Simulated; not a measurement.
## Molecular dynamics of GeW$_{8}$O$_{24}$

Input:

```yaml
accuracy: low
crystal:
  lattice:
    - [7.798721, 0.0, 0.0]
    - [0.0, 7.665466, 0.0]
    - [0.0, 0.0, 7.497628]
  atoms:
    - { symbol: W, position: [0.47451878, 0.98607986, 0.7446806] }
    - { symbol: W, position: [0.02838112, 0.51427491, 0.74807422] }
    - { symbol: W, position: [0.47394681, 0.5072692, 0.25822789] }
    - { symbol: W, position: [0.00446445, -0.01600271, 0.25586551] }
    - { symbol: O, position: [0.48982326, 0.75147281, 0.27273509] }
    - { symbol: O, position: [0.24842196, 0.01870351, 0.2673939] }
    - { symbol: O, position: [-0.03351328, 0.01010312, 0.50019262] }
    - { symbol: O, position: [-0.01218004, 0.24451578, 0.23510088] }
    - { symbol: O, position: [0.25386568, 0.49960921, 0.725914] }
    - { symbol: O, position: [0.02552828, -0.01093143, 0.00039071] }
    - { symbol: O, position: [-0.00145228, 0.251561, 0.76332957] }
    - { symbol: O, position: [0.24546315, 1.00294053, 0.72039657] }
    - { symbol: O, position: [0.49878374, 0.74765103, 0.73552714] }
    - { symbol: O, position: [-0.02554657, 0.4867109, 0.50152558] }
    - { symbol: O, position: [0.2431676, 0.48966259, 0.27297188] }
    - { symbol: O, position: [0.02226504, 0.51144556, 0.00216362] }
    - { symbol: W, position: [0.97054586, 1.01268091, 0.75299881] }
    - { symbol: W, position: [0.52858074, 0.48796877, 0.75739099] }
    - { symbol: W, position: [0.96881856, 0.48854927, 0.24968637] }
    - { symbol: W, position: [0.52080061, -0.00422775, 0.25468407] }
    - { symbol: O, position: [1.00038104, 0.74491613, 0.26572015] }
    - { symbol: O, position: [0.75048049, -0.01488778, 0.22295422] }
    - { symbol: O, position: [0.52766689, 0.01550263, 0.500994] }
    - { symbol: O, position: [0.49126163, 0.24728426, 0.22557103] }
    - { symbol: O, position: [0.75303746, 0.49990299, 0.77823196] }
    - { symbol: O, position: [0.45652226, -0.01253787, 0.00368869] }
    - { symbol: O, position: [0.49814346, 0.24705071, 0.77091916] }
    - { symbol: O, position: [0.74215619, 0.9989762, 0.78129874] }
    - { symbol: O, position: [1.00035239, 0.75261187, 0.73844128] }
    - { symbol: O, position: [0.52202639, 0.48017205, 0.50175478] }
    - { symbol: O, position: [0.74001302, 0.50325258, 0.2276549] }
    - { symbol: O, position: [0.47307493, 0.51590079, 0.00221933] }
    - { symbol: Ge, position: [0.2696672, 0.19874667, 0.05787784] }
basis:
  ecutwfc: 420.0
kpoints:
  mp_grid: { grid: [2, 2, 2] }
hamiltonian:
  xc: pbe
  dispersion: d3bj
  pseudopotentials: { kind: paw, paw: { folder: soft_1 } }
scf:
  occupations: { method: fermi_dirac, width: 0.02 }
  lower_state_search: "off"
md:
  timestep: 1.5
  n_steps: 120
  ensemble: nvt_langevin
  temperature: 1500.0
  initial_velocities: maxwell_boltzmann
  seed: 698456
  friction: 0.05
```

Command:

```bash
$ dft run input.yaml --threads 4 --pin off --max-ram 10240MiB --backend cpu --events-out ev --progress --plain --runs-dir out
```

It starts from a partly relaxed structure (largest force component 0.07 eV/Å).

Output, in part (warnings, step lines):

```
WARN: dispersion: an atom stands within reach of a switch of its C6 between two reference coordination numbers of its element: through that C6 alone, e_disp changes by 0.025 eV or more while the distances to its neighbours run over a stretch of 0.05 Å that contains this geometry (sites counted from …
md step     0: t =     0.00 fs  T =  1454.5 K  F+E_penalty+E_count = -101016.00602758 eV  E_kin = 6.204480 eV  (15 SCF iters)
[... lines left out ...]
```

The steps, from the saved trajectory:

```csv
time (fs),T (K),potential energy less start (eV)
0,1455,0.000
6,1101,2.079
12,1164,2.774
18,1189,3.015
24,1248,4.107
30,1007,5.475
36,1127,5.362
42,1302,5.123
48,1239,5.307
54,1312,5.267
60,1507,4.691
66,1228,4.809
72,1287,4.899
78,1306,5.782
84,1333,5.369
90,1397,4.410
96,1502,5.041
102,1482,6.078
108,1168,6.936
114,1143,7.095
120,1321,7.076
126,1557,7.196
132,1478,7.413
138,1704,7.078
144,1769,7.096
150,1988,6.815
156,1958,7.108
162,1496,7.670
168,1783,7.179
174,1650,7.360
180,1455,7.898
```

The run went to its last step. A run of 0.18 ps of so small a system gives no equilibrium averages. Limits of this set-up: coarse k mesh, a small cell, in which the defect meets its images, low accuracy level.

Mean squared displacements from the first frame to the last, about the centre of mass: W 0.04 Å², O 0.13 Å², Ge 0.06 Å².

Last frame:

```xyz
33
Lattice="7.7987 0.0000 0.0000 0.0000 7.6655 0.0000 0.0000 0.0000 7.4976" Properties=species:S:1:pos:R:3
W 3.664 7.606 5.809
W 0.353 4.041 5.729
W 3.692 4.060 1.990
W 0.196 -0.303 2.058
O 3.811 5.807 2.221
O 2.206 -0.271 2.402
O -0.332 0.150 3.943
O 0.321 1.881 1.547
O 2.034 4.390 5.475
O 0.584 -0.252 0.311
O 0.408 1.917 5.812
O 1.955 7.885 5.538
O 4.176 5.827 5.873
O 0.194 3.568 3.786
O 1.783 3.890 1.754
O -0.214 3.977 0.035
W 7.696 7.779 5.791
W 4.090 3.649 5.645
W 7.482 3.701 1.871
W 4.343 -0.096 2.200
O 7.693 5.508 2.169
O 6.118 -0.557 1.629
O 4.497 0.068 4.007
O 3.787 1.854 2.007
O 5.919 4.003 5.684
O 3.715 0.069 0.351
O 3.875 1.968 5.542
O 5.971 8.099 6.089
O 7.890 5.800 5.668
O 3.849 3.981 3.855
O 5.708 3.984 2.020
O 3.828 3.886 0.169
Ge 2.161 1.298 0.638
```

Run time: 35 min on 4 threads of Intel(R) Xeon(R) Processor @ 2.50GHz (Skylake/Cascade Lake), on a shared host, peak memory 2.3 GiB.
